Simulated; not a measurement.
**KTmH4: from a guess to a relaxed structure**

Aim: relax a trial structure of KTmH4 and see where it ends.

Method: DFT PBE, scalar-relativistic, plane waves, PAW; 4f electrons in the core of a trivalent norm-conserving potential.

### 1 The starting structure

The structure is orthorhombic, space group Cmmm (No. 65). Conventional cell: a = 5.008 Å, b = 5.967 Å, c = 5.013 Å, α = 90.00°, β = 90.00°, γ = 90.00°. K (site symmetry mmm) is surrounded by 10 H at 2.36 to 2.58 Å. Tm (site symmetry mmm) is surrounded by 10 H at 2.36 to 2.58 Å. H (site symmetry m2m) has 1 H at 1.24 Å in its first shell of neighbours.

Coordinates:

```xyz
6
Lattice="2.5040 -2.9833 0.0000 2.5040 2.9833 0.0000 0.0000 0.0000 5.0130" Properties=species:S:1:pos:R:3 pbc="T T T"
K     0.0000    0.0000    0.0000
Tm    2.5040    0.0000    2.5065
H     2.5040   -0.6207    0.0000
H     2.5040    2.3615    2.5065
H     2.5040   -2.3615    2.5065
H     2.5040    0.6207    0.0000
```

Recipe of the guess: species swapped into a database cell of GdDyC4 (Cmmm, No. 65), with K on the Gd sites, Tm on the Dy sites and H on the C sites. Lengths come from tabulated atomic sizes and are only a guess.

### 2 Probe: one point on a coarse mesh

input.yaml

```yaml
crystal:
  lattice:
    - [2.50403172, -2.98325571, 0.0]
    - [2.50403172, 2.98325571, 0.0]
    - [0.0, 0.0, 5.01295053]
  atoms:
    - { symbol: K, position: [0.0, 0.0, 0.0] }
    - { symbol: Tm, position: [0.5, 0.5, 0.5] }
    - { symbol: H, position: [0.60403901, 0.39596099, 0.0] }
    - { symbol: H, position: [0.10421401, 0.89578599, 0.5] }
    - { symbol: H, position: [0.89578599, 0.10421401, 0.5] }
    - { symbol: H, position: [0.39596099, 0.60403901, 0.0] }
basis:
  ecutwfc: 690
kpoints:
  mp_grid: { grid: [4, 4, 4] }
hamiltonian:
  xc: pbe
  pseudopotentials:
    kind: paw
    paw: { Tm: "pseudopotentials/pbe/nc/lanthanide_3plus/Tm.nc.paw" }
scf:
  occupations: { method: gaussian, width: 0.1 }
  lower_state_search: "off"
output:
  forces: true
  stress: true
  eigenvalues: true
```

The run is started by

```sh
$ dft run input.yaml --threads 1 --pin off --max-ram 2560MiB --backend cpu --events-out ev --progress --plain --runs-dir out
```

The log of the run (excerpt; [...] marks lines left out):

```text
[...]
SCF converged after 8 iterations
Free energy (F): -2847.513210 eV
[...]
E sigma→0 (E₀):  -2847.509602 eV
Entropy (-TS):   -0.007217 eV (-1.203 meV/atom)
Fermi energy:    7.504147 eV
[...]
--- Forces (eV/Å), atoms counted from 1 ---
  atom   1  K      0.00000000     0.00000000     0.00000000
  atom   2  Tm     0.00000000     0.00000000     0.00000000
  atom   3  H      0.00000000    -0.20148736     0.00000000
  atom   4  H      0.00000000    -0.85311666     0.00000000
  atom   5  H      0.00000000     0.85311666     0.00000000
  atom   6  H      0.00000000     0.20148736     0.00000000
[...]
--- Stress (GPa, compression-positive) ---
       -5.919768       0.000000       0.000000
        0.000000       8.983222       0.000000
        0.000000       0.000000      -6.613309
  P = ⅓ Tr σ = -1.1833 GPa (-11.833 kbar)
--- Band table (eV; the first three rows and the last of 21) ---
  k-point 0: bands = ["-46.5694", "-23.1110", "-19.4256", "-19.3942", "-19.0030", "-6.8133", "-6.6685", "-6.4606", "-1.2706", "0.3277", "6.9881", "8.0643", "9.1331", "9.4503", "9.4679", "9.5323", "9.8157", "11.7544"]
[...]
```

It took 6.9 s on 1 thread of Intel Xeon at 2.50GHz (Skylake/Cascade Lake), shared host; peak memory 0.37 GiB.

The probe gives pressure -1.2 GPa, largest force 0.85 eV/Å, gap on this mesh none (metal). A cheap, loose relaxation comes first.

### 3 Coarse relaxation

input.yaml: that of step 2 with these lines changed.

```diff
@@ -28 +28,6 @@
   eigenvalues: true
+relax:
+  adjacent_minimum: "off"
+  f_tol: 0.04
+  max_steps: 70
+  cell: { stress_tol: 0.4 }
```

The run is started by

```sh
$ dft run input.yaml --threads 1 --pin off --max-ram 2560MiB --backend cpu --events-out ev --progress --plain --runs-dir out
```

The log of the run:

```text
Warning: RAYON_NUM_THREADS=1 ignored (pool sized by the plan → 1); use --threads N
Tm: read from a norm-conserving record beside PAW files; such a site has no one-centre terms, and under a hybrid no exact exchange with its core (scaled_semilocal), whatever hamiltonian.pseudopotentials.frozen_core_exchange says
Engine: dft, x86_64-unknown-linux-gnu
Pseudopotentials: kind: paw
Pseudopotential: K, paw, valence charge 9, recommended cutoff 420 eV (normal), K.paw
Pseudopotential: Tm, nc, valence charge 11, recommended cutoff 680.284656 eV (normal), <dir>
Pseudopotential: H, paw, valence charge 1, recommended cutoff 420 eV (normal), H.paw
Functional definition: PBE
  parameter kappa = 0.804
  parameter beta = 0.06672455060314922
  exchange = pbe_x(kappa = kappa, mu = beta*pi^2/3)
  correlation = pbe_c(beta = beta)
Crystal: 6 atoms, lattice volume = 74.895 Å³
Basis set: ecut = 690 eV, 3087 PW (Γ), exchange–correlation on 72×72×90 points (8 copies of the dense FFT grid, shifted against one another)
Bands: 18, of which v1, the nominal top of the filled ones, is band 12 counted from 1 (11 counted from 0)
Symmetry: 8 space group operations
Space group: Cmmm (ITA 65), of the structure as read, at distance tolerance 4.2e-5 Å
k-points: 21 of 64
Non-local potential: K, projectors of the file, l = 0: 3, l = 1: 2, l = 2: 2
Non-local potential: Tm, projectors of the file, l = 0: 2, l = 1: 2, l = 2: 2, l = 3: 1
Non-local potential: H, projectors of the file, l = 0: 2, l = 1: 1
PAW form: soft (Blöchl's): semilocal exchange-correlation on the pseudo side does not see the compensation charge
PAW one-centre angular grid: K, 110 points (default); XC on 64 Gauss nodes
PAW one-centre angular grid: H, 110 points (default); XC on 64 Gauss nodes
Initial density: superposition of atomic densities (chi_scale 0.1, normalization cell, long waves kept (reshape's long-wave potential 0.01 eV rms))
Initial wavefunctions: pseudopotential atomic-orbital guess
Functional: x = pbe(κ = 0.804, μ = 0.2195149727645171), c = pbe(β = 0.06672455060314922)
SCF iter   1: F=—  HF=-2848.616091 eV  |F-HF|=—  |Δ(HF+E_count)|=         —  Δρ=5.84e-2  dr2=4.03e0  ethr=3.10e-3  ⟨swp⟩=5.6  Hψ=1881  notcnv=0
preconditioner: auto → Kerker (q_TF=auto, 2.257 Å⁻¹)  [metal: Δε(μ)=0.161 eV  Ē_g=11.545 eV  σ=0.100 eV  W_gap=0.49  n_scr=16 (ndim 8)  ℏωp=16.1 eV  f_vac=0.000  D(μ)=1.60/eV (n_scr^D=6)]
SCF iter   2: F=—  HF=-2847.736055 eV  |F-HF|=—  |Δ(HF+E_count)|=   8.80e-1  Δρ=2.49e-2  dr2=8.92e-1  ethr=3.10e-3  ⟨swp⟩=2.3  Hψ=684  notcnv=0  defer=29
preconditioner: auto → none  [insulator: Δε(μ)=0.174 eV  Ē_g=11.283 eV  σ=0.100 eV  W_gap=0.53  n_scr=16 (ndim 8)  ℏωp=16.1 eV  f_vac=0.000  D(μ)=1.18/eV (n_scr^D=6)  ε∞_Penn≈3.0]
SCF iter   3: F=—  HF=-2847.512379 eV  |F-HF|=—  |Δ(HF+E_count)|=   2.24e-1  Δρ=4.94e-3  dr2=2.15e-2  ethr=3.10e-3  ⟨swp⟩=2.7  Hψ=568  notcnv=0  defer=28
SCF iter   4: F=—  HF=-2847.517704 eV  |F-HF|=—  |Δ(HF+E_count)|=   5.33e-3  Δρ=3.27e-3  dr2=2.23e-2  ethr=8.94e-5  ⟨swp⟩=3.0  Hψ=799  notcnv=0  defer=19
SCF iter   5: F=—  HF=-2847.513241 eV  |F-HF|=—  |Δ(HF+E_count)|=   4.46e-3  Δρ=7.16e-4  dr2=4.38e-4  ethr=8.94e-5  ⟨swp⟩=2.0  Hψ=421  notcnv=0  defer=19
SCF iter   6: F=—  HF=-2847.513201 eV  |F-HF|=—  |Δ(HF+E_count)|=   3.92e-5  Δρ=1.53e-4  dr2=1.14e-5  ethr=1.82e-6  ⟨swp⟩=2.0  Hψ=441  notcnv=0  defer=19
SCF iter   7: F=—  HF=-2847.513210 eV  |F-HF|=—  |Δ(HF+E_count)|=   8.57e-6  Δρ=3.29e-5  dr2=7.87e-7  ethr=4.77e-8  ⟨swp⟩=2.1  Hψ=518  notcnv=0  defer=18
SCF iter   8: F=-2847.513210 eV  HF=-2847.513210 eV  |F-HF|=2.33e-8  |Δ(HF+E_count)|=   3.98e-7  Δρ=8.45e-6  dr2=7.01e-8  ethr=4.17e-10  ⟨swp⟩=9.5  Hψ=1929  notcnv=0
SCF 1 converged in 8 iterations: F = -2847.513210 eV  dr2 = 7.01e-8
relax step   1: F+E_penalty+E_count = -2847.51321036 eV  Δ(F+E_penalty+E_count) = +0.000e0 eV  max|allowed force component| = 8.531e-1 eV/Å  Δτ_max = 0.0000 Å  P = -1.183 GPa  Ω = 74.895 Å³  (8 SCF iters, dr2 threshold 1.00e-7 eV, accepted)
Crystal: 6 atoms, lattice volume = 72.059 Å³
Basis set: ecut = 690 eV, 2987 PW (Γ), exchange–correlation on 72×72×90 points (8 copies of the dense FFT grid, shifted against one another)
Initial density: handed on by an earlier stage of this run
Initial wavefunctions: those handed on with the density
iter 1 solved again at ethr=7.21e-4 eV; its pass at ethr=3.10e-3 eV (dr2=1.73e-1 eV) is discarded
SCF iter   1: F=—  HF=-2848.195622 eV  |F-HF|=—  |Δ(HF+E_count)|=         —  Δρ=1.45e-2  dr2=1.74e-1  ethr=7.21e-4  ⟨swp⟩=1.0  Hψ=2556  notcnv=0
preconditioner: auto → none  [insulator: Δε(μ)=0.189 eV  Ē_g=11.064 eV  σ=0.100 eV  W_gap=0.68  n_scr=16 (ndim 8)  ℏωp=16.4 eV  f_vac=0.000  D(μ)=0.74/eV (n_scr^D=2)  ε∞_Penn≈3.2]
SCF iter   2: F=—  HF=-2848.155608 eV  |F-HF|=—  |Δ(HF+E_count)|=   4.00e-2  Δρ=4.16e-3  dr2=1.29e-2  ethr=7.21e-4  ⟨swp⟩=2.0  Hψ=587  notcnv=0
SCF iter   3: F=—  HF=-2848.155004 eV  |F-HF|=—  |Δ(HF+E_count)|=   6.04e-4  Δρ=2.09e-3  dr2=3.06e-3  ethr=5.36e-5  ⟨swp⟩=2.0  Hψ=488  notcnv=0
SCF iter   4: F=—  HF=-2848.155247 eV  |F-HF|=—  |Δ(HF+E_count)|=   2.43e-4  Δρ=7.09e-4  dr2=2.81e-4  ethr=1.27e-5  ⟨swp⟩=1.9  Hψ=500  notcnv=0
SCF iter   5: F=—  HF=-2848.155337 eV  |F-HF|=—  |Δ(HF+E_count)|=   9.04e-5  Δρ=1.75e-4  dr2=1.12e-5  ethr=1.17e-6  ⟨swp⟩=2.0  Hψ=452  notcnv=0
SCF iter   6: F=-2848.155347 eV  HF=-2848.155347 eV  |F-HF|=2.48e-7  |Δ(HF+E_count)|=   9.84e-6  Δρ=2.40e-5  dr2=3.93e-7  ethr=2.50e-9  ⟨swp⟩=6.1  Hψ=1989  notcnv=0
SCF 2 converged in 6 iterations: F = -2848.155347 eV  dr2 = 3.93e-7
relax step   2: F+E_penalty+E_count = -2848.15534732 eV  Δ(F+E_penalty+E_count) = -6.421e-1 eV  max|allowed force component| = 1.201e0 eV/Å  Δτ_max = 0.1059 Å  P = -1.422 GPa  Ω = 72.059 Å³  energy of the carried Pulay correction = +2.399e-3 eV  (6 SCF iters, dr2 threshold 6.00e-7 eV, accepted)
Crystal: 6 atoms, lattice volume = 67.603 Å³
Basis set: ecut = 690 eV, 2779 PW (Γ), exchange–correlation on 72×72×90 points (8 copies of the dense FFT grid, shifted against one another)
iter 1 solved again at ethr=9.57e-4 eV; its pass at ethr=3.10e-3 eV (dr2=2.30e-1 eV) is discarded
SCF iter   1: F=—  HF=-2848.941066 eV  |F-HF|=—  |Δ(HF+E_count)|=         —  Δρ=1.82e-2  dr2=2.30e-1  ethr=9.57e-4  ⟨swp⟩=1.0  Hψ=2477  notcnv=0
preconditioner: auto → none  [insulator: Δε(μ)=0.200 eV  Ē_g=11.191 eV  σ=0.100 eV  W_gap=0.84  n_scr=16 (ndim 8)  ℏωp=16.9 eV  f_vac=0.000  D(μ)=0.23/eV (n_scr^D=0)  ε∞_Penn≈3.3]
SCF iter   2: F=—  HF=-2848.889320 eV  |F-HF|=—  |Δ(HF+E_count)|=   5.17e-2  Δρ=5.34e-3  dr2=2.11e-2  ethr=9.57e-4  ⟨swp⟩=2.0  Hψ=576  notcnv=0
SCF iter   3: F=—  HF=-2848.885556 eV  |F-HF|=—  |Δ(HF+E_count)|=   3.76e-3  Δρ=2.95e-3  dr2=3.95e-3  ethr=8.80e-5  ⟨swp⟩=1.4  Hψ=550  notcnv=0
SCF iter   4: F=—  HF=-2848.885701 eV  |F-HF|=—  |Δ(HF+E_count)|=   1.45e-4  Δρ=1.31e-3  dr2=7.26e-4  ethr=1.65e-5  ⟨swp⟩=1.2  Hψ=366  notcnv=0
SCF iter   5: F=—  HF=-2848.885740 eV  |F-HF|=—  |Δ(HF+E_count)|=   3.93e-5  Δρ=2.94e-4  dr2=3.20e-5  ethr=3.03e-6  ⟨swp⟩=2.0  Hψ=416  notcnv=0
SCF iter   6: F=—  HF=-2848.885753 eV  |F-HF|=—  |Δ(HF+E_count)|=   1.31e-5  Δρ=4.26e-5  dr2=8.37e-7  ethr=1.33e-7  ⟨swp⟩=2.1  Hψ=439  notcnv=0
SCF iter   7: F=-2848.885753 eV  HF=-2848.885753 eV  |F-HF|=1.29e-8  |Δ(HF+E_count)|=   2.91e-7  Δρ=6.52e-6  dr2=3.19e-8  ethr=2.50e-9  ⟨swp⟩=7.8  Hψ=1811  notcnv=0
SCF 3 converged in 7 iterations: F = -2848.885753 eV  dr2 = 3.19e-8
relax step   3: F+E_penalty+E_count = -2848.88575340 eV  Δ(F+E_penalty+E_count) = -7.304e-1 eV  max|allowed force component| = 6.291e-1 eV/Å  Δτ_max = 0.1653 Å  P = +1.017 GPa  Ω = 67.603 Å³  energy of the carried Pulay correction = +6.362e-3 eV  (7 SCF iters, dr2 threshold 6.00e-7 eV, accepted)
[... 10 lines left out ...]
relax step   4: F+E_penalty+E_count = -2849.18906530 eV  Δ(F+E_penalty+E_count) = -3.033e-1 eV  max|allowed force component| = 1.792e-1 eV/Å  Δτ_max = 0.1332 Å  P = +0.707 GPa  Ω = 67.370 Å³  energy of the carried Pulay correction = +6.576e-3 eV  (5 SCF iters, dr2 threshold 6.00e-7 eV, accepted)
[... 10 lines left out ...]
relax step   5: F+E_penalty+E_count = -2849.19815390 eV  Δ(F+E_penalty+E_count) = -9.089e-3 eV  max|allowed force component| = 1.700e-1 eV/Å  Δτ_max = 0.0563 Å  P = -0.372 GPa  Ω = 68.629 Å³  energy of the carried Pulay correction = +5.428e-3 eV  (5 SCF iters, dr2 threshold 6.00e-7 eV, accepted)
[... 10 lines left out ...]
relax step   6: F+E_penalty+E_count = -2849.21059725 eV  Δ(F+E_penalty+E_count) = -1.244e-2 eV  max|allowed force component| = 1.379e-3 eV/Å  Δτ_max = 0.0279 Å  P = -0.037 GPa  Ω = 68.208 Å³  energy of the carried Pulay correction = +5.809e-3 eV  (5 SCF iters, dr2 threshold 6.00e-7 eV, accepted)
[... 10 lines left out ...]
relax step   7: F+E_penalty+E_count = -2849.22455508 eV  Δ(F+E_penalty+E_count) = -1.396e-2 eV  max|allowed force component| = 1.546e-3 eV/Å  Δτ_max = 0.0000 Å  P = +0.149 GPa  Ω = 68.208 Å³  stress off target by 4.10e-1 GPa  SCF on the basis re-selected at this cell (its energy is not comparable with the rows above)  (5 SCF iters)
[... 9 lines left out ...]
relax step   8: F+E_penalty+E_count = -2849.22471228 eV  Δ(F+E_penalty+E_count) = -1.572e-4 eV  max|allowed force component| = 4.808e-3 eV/Å  Δτ_max = 0.0018 Å  P = +0.037 GPa  Ω = 68.362 Å³  energy of the carried Pulay correction = -1.387e-4 eV  (3 SCF iters, dr2 threshold 4.20e-7 eV, accepted)
iter 1 solved again at ethr=8.13e-8 eV; its pass at ethr=3.10e-3 eV (dr2=1.95e-5 eV) is discarded
SCF iter   1: F=—  HF=-2849.224869 eV  |F-HF|=—  |Δ(HF+E_count)|=         —  Δρ=3.14e-5  dr2=3.79e-7  ethr=8.13e-8  ⟨swp⟩=3.0  Hψ=3009  notcnv=0
preconditioner: auto → none  [insulator: Δε(μ)=0.247 eV  Ē_g=11.112 eV  σ=0.100 eV  W_gap=0.92  n_scr=16 (ndim 8)  ℏωp=16.8 eV  f_vac=0.000  D(μ)=0.11/eV (n_scr^D=0)  ε∞_Penn≈3.3]
SCF iter   2: F=—  HF=-2849.224869 eV  |F-HF|=—  |Δ(HF+E_count)|=   1.04e-7  Δρ=1.57e-5  dr2=8.48e-8  ethr=1.58e-9  ⟨swp⟩=2.0  Hψ=533  notcnv=0
SCF iter   3: F=—  HF=-2849.224869 eV  |F-HF|=—  |Δ(HF+E_count)|=   1.04e-7  Δρ=2.67e-6  dr2=6.33e-9  ethr=3.53e-10  ⟨swp⟩=2.3  Hψ=537  notcnv=0
SCF iter   4: F=-2849.224869 eV  HF=-2849.224869 eV  |F-HF|=2.41e-11  |Δ(HF+E_count)|=  8.04e-10  Δρ=3.18e-7  dr2=3.22e-11  ethr=1.60e-11  ⟨swp⟩=5.0  Hψ=1412  notcnv=0
SCF 9 converged in 4 iterations: F = -2849.224869 eV  dr2 = 3.22e-11
relax step   9: F+E_penalty+E_count = -2849.22486900 eV  Δ(F+E_penalty+E_count) = -1.567e-4 eV  max|allowed force component| = 4.734e-3 eV/Å  Δτ_max = 0.0000 Å  P = +0.041 GPa  Ω = 68.362 Å³  stress off target by 7.63e-2 GPa  SCF on the basis re-selected at this cell (its energy is not comparable with the rows above)  (4 SCF iters)
basis re-selected at this cell: Δ(F+E_penalty+E_count) = -1.567e-4 eV, ΔP = +0.004 GPa vs the last step (what re-selecting the basis moved, of the pressure what is left beyond the Pulay correction that the steps carried, after the strain that the cell walked since its last selection, with what the two solves' SCF thresholds leave and, on support functions, any second-order correction that the steps lacked; it is no measure of the basis error at this ecutwfc). This SCF's stress stands 7.63e-2 GPa from its target on what of the cell is left free (relax.cell.stress_tol is 4.00e-1 GPa) and its largest allowed force component is 4.73e-3 eV/Å (relax.f_tol is 4.00e-2 eV/Å): within both
SCF converged after 4 iterations
Free energy (F): -2849.224869 eV
Harris-Foulkes:  -2849.224869 eV  (|F-HF|=2.41e-11)
Internal energy: -2849.224333 eV  (E = F + TS)
E sigma→0 (E₀):  -2849.224601 eV
Entropy (-TS):   -0.000536 eV (-0.089 meV/atom)
Fermi energy:    7.780275 eV
--- Per-component energies (eV) ---
  E_band       = -256.246622
  E_kinetic    = 620.112266
  E_local      = -1141.149597  (includes V_loc(G=0)·N_el)
  E_nonlocal   = 0.680113
  E_hartree    = 359.703810
  E_xc         = -489.158469
  E_vxc        = -423.587645  (∫ρ·V_xc dr)
  E_paw        = -784.098148  (= ΣΔE_a)
  E_vpaw       = -31.709356  (= ΣTr[D̂ρ^β])
  E_aug_tail   = 0.000022  (compensation charges beyond the density's cutoff)
  E_ewald      = -1415.314330
  E_smearing   = -0.000536  (= −TS)
  E_closure    = 0.000000  (closes the sum)
  Σ components = -2849.224869   (vs F -2849.224869, Δ=0.00e0)
--- Forces (eV/Å), atoms counted from 1 ---
  atom   1  K      0.00000000     0.00000000     0.00000000
  atom   2  Tm     0.00000000     0.00000000     0.00000000
  atom   3  H      0.00000000     0.00473431     0.00000000
  atom   4  H      0.00000000    -0.00053770    -0.00000000
  atom   5  H      0.00000000     0.00053770     0.00000000
  atom   6  H      0.00000000    -0.00473431    -0.00000000
  max |Σ_I F_I| component: 8.67e-19 eV/Å
--- Stress (GPa, compression-positive) ---
        0.076252       0.000000      -0.000000
        0.000000      -0.015851       0.000000
       -0.000000       0.000000       0.062724
  P = ⅓ Tr σ = 0.0410 GPa (0.410 kbar)
--- Band table (eV; the first three rows and the last of 21) ---
  k-point 0: bands = ["-46.2496", "-22.5590", "-19.1661", "-18.9456", "-18.7223", "-6.2630", "-6.2243", "-5.8779", "0.2503", "2.8556", "6.5561", "7.6681", "8.2020", "8.7575", "9.2522", "10.4924", "12.4761", "12.7520"]
  k-point 1: bands = ["-46.2493", "-22.5608", "-19.1637", "-18.9565", "-18.7201", "-6.4212", "-6.2471", "-5.8639", "0.8874", "2.9922", "6.3608", "7.1782", "7.9152", "9.0646", "9.5732", "10.5510", "12.2736", "12.8310"]
  k-point 2: bands = ["-46.2489", "-22.5626", "-19.1609", "-18.9672", "-18.7180", "-6.5679", "-6.2699", "-5.8497", "1.8698", "2.7567", "6.2869", "6.4674", "8.2296", "9.3066", "10.0203", "10.2915", "11.9465", "12.5024"]
  k-point 20: bands = ["-46.2468", "-22.5394", "-19.1853", "-18.9630", "-18.7932", "-6.4885", "-6.3506", "-6.1352", "3.7764", "3.9929", "4.0406", "4.6834", "9.3162", "10.1614", "10.7558", "10.8039", "11.1123", "13.4380"]
--- Relaxed structure (7 steps of the walk, 7 accepted, 2 SCFs on fresh bases) ---
  F+E_penalty+E_count = -2849.22486900 eV   max|allowed force component| = 4.734e-3 eV/Å   (the final SCF, on the basis selected at the relaxed cell)
  cell:  # Å, volume = 68.3618 Å³
    - [2.321644480031872, -3.4127246493343826, 0.0]
    - [2.321644480031872, 3.4127246493343826, 0.0]
    - [0.0, 0.0, 4.314065390595039]
  atoms:
    - { symbol: K, position: [-2.8922905470157665e-19, 2.8922905470157655e-19, 0.0] }
    - { symbol: Tm, position: [0.5, 0.5, 0.5] }
    - { symbol: H, position: [0.6436415448290225, 0.35635845517097753, 0.0] }
    - { symbol: H, position: [0.16999869614738122, 0.8300013038526188, 0.5] }
    - { symbol: H, position: [0.8300013038526188, 0.16999869614738122, 0.5] }
    - { symbol: H, position: [0.35635845517097753, 0.6436415448290225, 0.0] }
```

It took 63 s on 1 thread of Intel Xeon at 2.50GHz (Skylake/Cascade Lake), shared host; peak memory 0.39 GiB.

Relaxation path:

| step | E - E(step 1) (eV/cell) | largest force component (eV/Å) | pressure (GPa) | volume (Å³) |
| --- | --- | --- | --- | --- |
| 1 | 0.0000 | 0.8531 | -1.18 | 74.90 |
| 2 | -0.6421 | 1.2012 | -1.42 | 72.06 |
| 3 | -1.3725 | 0.6291 | 1.02 | 67.60 |
| 4 | -1.6759 | 0.1792 | 0.71 | 67.37 |
| 5 | -1.6849 | 0.1700 | -0.37 | 68.63 |
| 6 | -1.6974 | 0.0014 | -0.04 | 68.21 |
| 7 | -1.7113 | 0.0015 | 0.15 | 68.21 |
| 8 | -1.7115 | 0.0048 | 0.04 | 68.36 |
| 9 | -1.7117 | 0.0047 | 0.04 | 68.36 |

Step 1 is the start. Steps 7, 9 each repeat the geometry before them on a plane-wave basis chosen anew, so the energy can jump there without any move.

Lengths and angles in the start's conventional setting:

|  | before | after | change |
| --- | --- | --- | --- |
| a (Å) | 5.008 | 4.643 | -7.3 % |
| b (Å) | 5.967 | 6.825 | +14.4 % |
| c (Å) | 5.013 | 4.314 | -13.9 % |
| volume (Å³/atom) | 12.48 | 11.39 | -8.7 % |
| shortest distance (Å) | 1.241 | 1.961 | +57.9 % |
| space group (0.01 Å) | Cmmm | Cmmm | same |

The run keeps the 8 symmetry operations of the start, so it could not have lowered the symmetry.

(Continued in part 2 of 3.)
